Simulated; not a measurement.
## Molecular dynamics of K3Zr5O12, charge -1

Input:

```yaml
accuracy: low
crystal:
  lattice:
    - [5.821, 0.0, 0.0]
    - [-2.9105, 5.041134, 0.0]
    - [0.0, 0.0, 10.437]
  atoms:
    - { symbol: K, position: [0.0, 0.0, 0.178] }
    - { symbol: K, position: [0.3333333, 0.6666667, 0.3862] }
    - { symbol: K, position: [0.6666667, 0.3333333, 0.6138] }
    - { symbol: Zr, position: [0.3333333, 0.6666667, 0.7161] }
    - { symbol: Zr, position: [0.6666667, 0.3333333, 0.2839] }
    - { symbol: Zr, position: [0.0, 0.0, 0.5] }
    - { symbol: Zr, position: [0.3333333, 0.6666667, 0.024] }
    - { symbol: Zr, position: [0.6666667, 0.3333333, 0.976] }
    - { symbol: O, position: [0.1651, 0.3302, 0.6212] }
    - { symbol: O, position: [0.6698, 0.8349, 0.6212] }
    - { symbol: O, position: [0.1651, 0.8349, 0.6212] }
    - { symbol: O, position: [0.3302, 0.1651, 0.3788] }
    - { symbol: O, position: [0.8349, 0.6698, 0.3788] }
    - { symbol: O, position: [0.8349, 0.1651, 0.3788] }
    - { symbol: O, position: [0.4905, 0.981, 0.8772] }
    - { symbol: O, position: [0.019, 0.5095, 0.8772] }
    - { symbol: O, position: [0.4905, 0.5095, 0.8772] }
    - { symbol: O, position: [0.981, 0.4905, 0.1228] }
    - { symbol: O, position: [0.5095, 0.019, 0.1228] }
    - { symbol: O, position: [0.5095, 0.4905, 0.1228] }
total_charge: -1
basis:
  ecutwfc: 420.0
kpoints:
  mp_grid: { grid: [2, 2, 1] }
hamiltonian:
  xc: pbe
scf:
  occupations: { method: fermi_dirac, width: 0.05 }
  lower_state_search: "off"
md:
  timestep: 1.5
  n_steps: 120
  ensemble: nvt_nose_hoover
  temperature: 700.0
  initial_velocities: maxwell_boltzmann
  seed: 645226
  nose_hoover: { tau: 100.0, chain_length: 1 }
```

Launched with:

```bash
$ dft run input.yaml --threads 1 --pin off --max-ram 3072MiB --backend cpu --events-out ev --progress --plain --runs-dir out
```

It starts from an unrelaxed structure (largest force component 2.54 eV/Å).

Output, in part (step lines):

```
md step     0: t =     0.00 fs  T =   700.0 K  F+E_penalty+E_count = -32362.73794614 eV  E_kin = 1.719158 eV  conserved = -32361.01878816 eV  (11 SCF iters)
md step     1: t =     1.50 fs  T =   695.6 K  F+E_penalty+E_count = -32362.72701520 eV  E_kin = 1.708352 eV  conserved = -32361.01866408 eV  (8 SCF iters)
md step     2: t =     3.00 fs  T =   683.4 K  F+E_penalty+E_count = -32362.69688566 eV  E_kin = 1.678418 eV  conserved = -32361.01847444 eV  (8 SCF iters)
md step     3: t =     4.50 fs  T =   664.7 K  F+E_penalty+E_count = -32362.65075223 eV  E_kin = 1.632532 eV  conserved = -32361.01825219 eV  (8 SCF iters)
md step     4: t =     6.00 fs  T =   641.1 K  F+E_penalty+E_count = -32362.59235756 eV  E_kin = 1.574424 eV  conserved = -32361.01802640 eV  (8 SCF iters)
md step     5: t =     7.50 fs  T =   614.0 K  F+E_penalty+E_count = -32362.52552317 eV  E_kin = 1.507914 eV  conserved = -32361.01781907 eV  (4 SCF iters)
md step     6: t =     9.00 fs  T =   584.9 K  F+E_penalty+E_count = -32362.45379645 eV  E_kin = 1.436557 eV  conserved = -32361.01764204 eV  (4 SCF iters)
md step     7: t =    10.50 fs  T =   555.2 K  F+E_penalty+E_count = -32362.38025069 eV  E_kin = 1.363444 eV  conserved = -32361.01749678 eV  (3 SCF iters)
[... lines left out ...]
md step   120: t =   180.00 fs  T =   769.2 K  F+E_penalty+E_count = -32361.50723449 eV  E_kin = 1.888988 eV  conserved = -32361.01666191 eV  (8 SCF iters)
```

The steps, from the saved trajectory:

```csv
time (fs),T (K),potential energy less start (eV),conserved less start (meV/atom)
0.0,700,0.000,0.00
6.0,641,0.146,0.04
12.0,526,0.431,0.07
18.0,426,0.678,0.08
24.0,370,0.821,0.07
30.0,330,0.927,0.06
36.0,292,1.030,0.10
42.0,321,0.970,0.10
48.0,411,0.767,0.05
54.0,467,0.656,0.04
60.0,456,0.711,0.05
66.0,412,0.850,0.08
72.0,387,0.943,0.09
78.0,392,0.964,0.08
84.0,401,0.978,0.08
90.0,413,0.989,0.11
96.0,461,0.919,0.08
102.0,497,0.885,0.05
108.0,467,1.017,0.12
114.0,482,1.039,0.17
120.0,614,0.782,0.05
126.0,668,0.735,0.02
132.0,555,1.097,0.12
138.0,433,1.467,0.19
144.0,446,1.494,0.18
150.0,567,1.272,0.07
156.0,597,1.288,0.06
162.0,495,1.629,0.19
168.0,461,1.788,0.25
174.0,600,1.530,0.16
180.0,769,1.231,0.11
```

The run went to its last step. The conserved energy stayed within 0.25 meV per atom of its start (net change 0.11 meV per atom), so the integration is sound. The mean temperature of the second half is 24 % below the set value. A run of 0.18 ps of so small a system gives no equilibrium averages. Limits of this set-up: coarse k mesh, low accuracy level, charged cell in a uniform background, uncorrected.

Mean squared displacements from the first frame to the last, about the centre of mass: K 0.07 Å², Zr 0.01 Å², O 0.07 Å².

Last frame:

```xyz
20
Lattice="5.8210 0.0000 0.0000 -2.9105 5.0411 0.0000 0.0000 0.0000 10.4370" Properties=species:S:1:pos:R:3
K -0.004 -0.249 1.601
K -0.157 3.324 3.990
K 2.852 1.680 6.643
Zr -0.013 3.433 7.495
Zr 2.892 1.603 2.986
Zr 0.040 0.117 5.178
Zr 0.008 3.342 0.295
Zr 2.964 1.736 10.093
O 0.054 1.748 6.426
O 1.239 4.405 6.495
O -1.541 4.197 6.603
O 1.502 0.398 3.818
O 2.826 3.359 3.974
O 4.587 0.929 3.823
O -0.210 5.085 9.245
O -1.254 2.438 9.098
O 1.522 2.968 9.318
O 4.385 2.408 1.324
O 2.992 -0.124 1.471
O 1.491 2.282 1.444
```

Time of the run: 7.1 min on 1 thread of Intel(R) Xeon(R) Platinum 8375C CPU @ 2.90GHz (Ice Lake), with other jobs on the host, peak memory 0.72 GiB.
